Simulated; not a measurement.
# Li3Pt (Fm-3m): surface slab, by script

Wanted for Li3Pt (Fm-3m): a surface slab.

Program: the Python package of the program. Level of theory: DFT r2SCAN, plane waves, PAW. These are calculated values, not measurements.

## 1. The system

Symmetry: Fm-3m, No. 225, cubic system. The conventional cell has a = 6.015 Å, b = 6.015 Å, c = 6.015 Å, α = 90.00°, β = 90.00°, γ = 90.00°. Around Li (site symmetry -43m) lie 4 Li at 2.60 Å and 4 Pt at 2.60 Å. Around Li (site symmetry m-3m) lie 8 Li at 2.60 Å. Around Pt (site symmetry m-3m) lie 8 Li at 2.60 Å.

The script reads POSCAR:

```text
Li3Pt
1.0
   0.00000000    3.00740622    3.00740622
   3.00740622    0.00000000    3.00740622
   3.00740622    3.00740622    0.00000000
Li Pt
3 1
Direct
   0.25000000    0.25000000    0.25000000
   0.75000000    0.75000000    0.75000000
   0.50000000    0.50000000    0.50000000
   0.00000000    0.00000000    0.00000000
```

## 2. The code

slab.py reads:

```python
# -*- coding: utf-8 -*-
import logging
import sys

import dft
from ase.build import surface
from ase.io import read
import numpy as np

logging.basicConfig(stream=sys.stdout, format="[%(levelname)s] %(message)s")
log = logging.getLogger("dft_job")
log.setLevel(logging.INFO)

atoms = read("POSCAR", format="vasp")
slab = surface(atoms, (1, 0, 1), 3, vacuum=6.0)
slab.pbc = True

print(slab.get_chemical_formula(), "area {:.3f} A^2, cell height {:.2f} A".format(np.linalg.norm(np.cross(slab.cell[0], slab.cell[1])), slab.cell[2, 2]))


def prepared(structure):
    return (
        dft.Crystal.from_ase(structure).calculation()
        .functional("r2scan")
        .occupations("fermi_dirac", width=0.05)
        .basis(24 * dft.Ha)
    )


model = (
    prepared(slab)
    .kpoints(4, 4, 1)
    .electric_field(axis=3, dipole_correction=True)
    .potential()
    .forces()
)
out = model.run()
report = out.report

log.info(f"slab free energy {report['free_energy_ev']:.4f} eV, Fermi level {report['fermi_energy_ev']:.3f} eV")
for key, value in report["work_function"].items():
    if isinstance(value, float):
        log.info(f"{key:34s} {value:12.5f}")

log.info("z (A) and force along z (eV/A)")
for site, force in sorted(zip(out.lattice.sites, report["forces_ev_ang"]), key=lambda pair: pair[0].position_ang[2]):
    log.info(f"{site.symbol:3s} {site.position_ang[2]:8.3f} {force[2]:9.4f}")
```

## 3. Running it

Launch:

```console
$ python slab.py
```

Log:

```text
Li9Pt3 area 18.089 A^2, cell height 19.52 A
RunWarning: efield: at this solve's end the planar-averaged density reaches 1.17e-4 e/Å³ inside the ramp window [0.8988, 0.1012] (bound 1e-5 e/Å³); the window's nearer edge stands 4.02 Å from this solve's nearest atom along the axis. Its work functions, free energy, forces, stress, dipole, levels and responses can be off, and this figure does not tell by how much. The cell may have no vacuum along `efield.axis`. A short vacuum, a low `basis.ecutwfc` or `basis.ecutrho_ratio` and negative occupations (`scf.occupations.method`) can put density there. See the manual's quickstart, § The vacuum guard
RunWarning: The output density's exchange-correlation potential varies sharply where the density is thin. Do not read a vacuum level from v_tot or v_xc, or from such a field of the output density. On a cell that repeats whose density bears no net charge and no dipole along the vacuum's axis use v_es (v_loc + v_h of the components); under efield.dipole_correction with no amplitude use v_es + v_field, which holds any external_charges[].barrier, or the levels of the report's work_function block, which leave it out; under a non-zero efield.amplitude the vacuum is tilted and has no level; on a cell that repeats and bears such a dipole with no correction it is tilted too, and [...]
[INFO] slab free energy -39459.4520 eV, Fermi level 1.825 eV
[INFO] ramp_position                           0.95000
[INFO] ramp_width                              0.10000
[INFO] amplitude_v_ang                         0.00000
[INFO] dipole_field_v_ang                      0.02330
[INFO] dipole_moment_e_ang                     0.04547
[INFO] phi_plus_ev                             3.40332
[INFO] phi_minus_ev                            3.85955
[INFO] vacuum_level_plus_ev                    5.22837
[INFO] vacuum_level_minus_ev                   5.68459
[INFO] flatness_plus_ev_ang                    0.01229
[INFO] flatness_minus_ev_ang                   0.00288
[INFO] ramp_density_extremum_e_ang3            0.00012
[INFO] ramp_density_minimum_e_ang3             0.00000
[INFO] ramp_density_bound_e_ang3               0.00001
[INFO] ramp_density_effective_e_ang3           0.00012
[INFO] plane_spacing_ang                       0.10844
[INFO] z (A) and force along z (eV/A)
[INFO] Li     6.000   -0.4685
[INFO] Pt     6.000    0.7172
[INFO] Li     7.504   -0.0992
[INFO] Li     7.504   -0.0992
[INFO] Li     9.007   -0.2773
[INFO] Pt     9.007    0.2365
[INFO] Li    10.511   -0.0755
[INFO] Li    10.511   -0.0755
[INFO] Li    12.015   -0.5575
[INFO] Pt    12.015    0.0993
[INFO] Li    13.519    0.2998
[INFO] Li    13.519    0.2998
```

(Warnings from the package without file and line, shortened.)

Run time: 52 s. Hardware: 1 thread of Arm Neoverse V2, shared host; peak memory 1.6 GiB.

## 4. What the script built

The run starts from these 12 atoms:

```xyz
12
Lattice="4.253 0.000 0.000 0.000 4.253 0.000 0.000 0.000 19.519" Properties=species:S:1:pos:R:3 pbc="T T T"
Li    0.000    2.127    7.504
Li    2.127    0.000    7.504
Li    2.127    2.127    6.000
Pt    0.000    0.000    6.000
Li    2.127    0.000   10.511
Li    0.000    2.127   10.511
Li    0.000    0.000    9.007
Pt    2.127    2.127    9.007
Li    0.000    2.127   13.519
Li    2.127    0.000   13.519
Li    2.127    2.127   12.015
Pt    0.000    0.000   12.015
```

## 5. What the engine kept of the run

From the engine's report, whether the script printed it or not:

```
             item         value
SCF cycles in all            11
  k-points solved             6
      plane waves         13353
            bands            53
valence electrons            81
 free energy (eV)  -39459.45196
 Fermi level (eV)         1.825
```

## 6. Potential across the slab

z (Å), potential (eV) and a bar:
```
      0.0       5.46 #############################
      0.4       5.56 ##############################
      0.9       5.66 ##############################
      1.3       5.68 ##############################
      1.8       5.68 ##############################
      2.3       5.68 ##############################
      2.7       5.68 ##############################
      3.1       5.67 ##############################
      3.6       5.63 ##############################
      4.0       5.52 ##############################
      4.6       4.99 ############################
      5.0       3.50 #########################
      5.4      -1.70 ##############
      5.9      -7.44 #
      6.3      -6.33 ####
      6.7      -0.62 ################
      7.3      -0.63 ################
      7.7      -0.87 ################
      8.1       0.30 ##################
      8.6      -4.40 ########
      9.0      -7.92 
      9.4      -4.55 #######
     10.0       0.40 ##################
     10.4      -1.17 ###############
     10.8      -0.39 #################
     11.3      -0.68 ################
     11.7      -6.30 ####
     12.1      -7.77 
     12.7      -1.50 ##############
     13.1      -0.48 ################
     13.6      -1.78 ##############
     14.0       0.67 ###################
     14.4       3.15 ########################
     14.9       4.21 ###########################
     15.4       4.85 ############################
     15.8       5.06 #############################
     16.3       5.16 #############################
     16.7       5.20 #############################
     17.1       5.22 #############################
     17.6       5.23 #############################
     18.1       5.23 #############################
     18.5       5.23 #############################
     19.0       5.33 #############################
     19.4       5.43 #############################
```

The table samples the curve, which swings with the atomic planes.

Vacuum levels 5.228 and 5.685 eV, Fermi level 1.825 eV.


## 7. Outcome

```
     quantity                                value
  free energy  -39459.4520 eV (-3288.2877 eV/atom)
largest force                           0.717 eV/Å
```

Forces reach 0.72 eV/Å, so the atoms aren't at rest. Reading the output:
- No spin polarisation was allowed.
- The density doesn't vanish in the vacuum (a short gap or a low cutoff), which blurs the vacuum level.
- The mesh is modest for a metal, so energies can be off by several to tens of meV an atom and pressures by half a GPa or more; differences at equal mesh fare better.
- The zero of the levels is a convention of the potentials, so an absolute Fermi energy is no work function.
- Spin-orbit coupling, which matters for elements this heavy, is left out.
- This cell is a computed structure, which may not be the phase found in nature.
- The slab is thin and cut from the structure as given; a cut can leave two unlike or polar faces, and the surface energy is then their mean. Miller indices refer to the vectors of the cell as typed, and the lattice isn't relaxed for this functional, so relaxation and surface energy can hold strain.
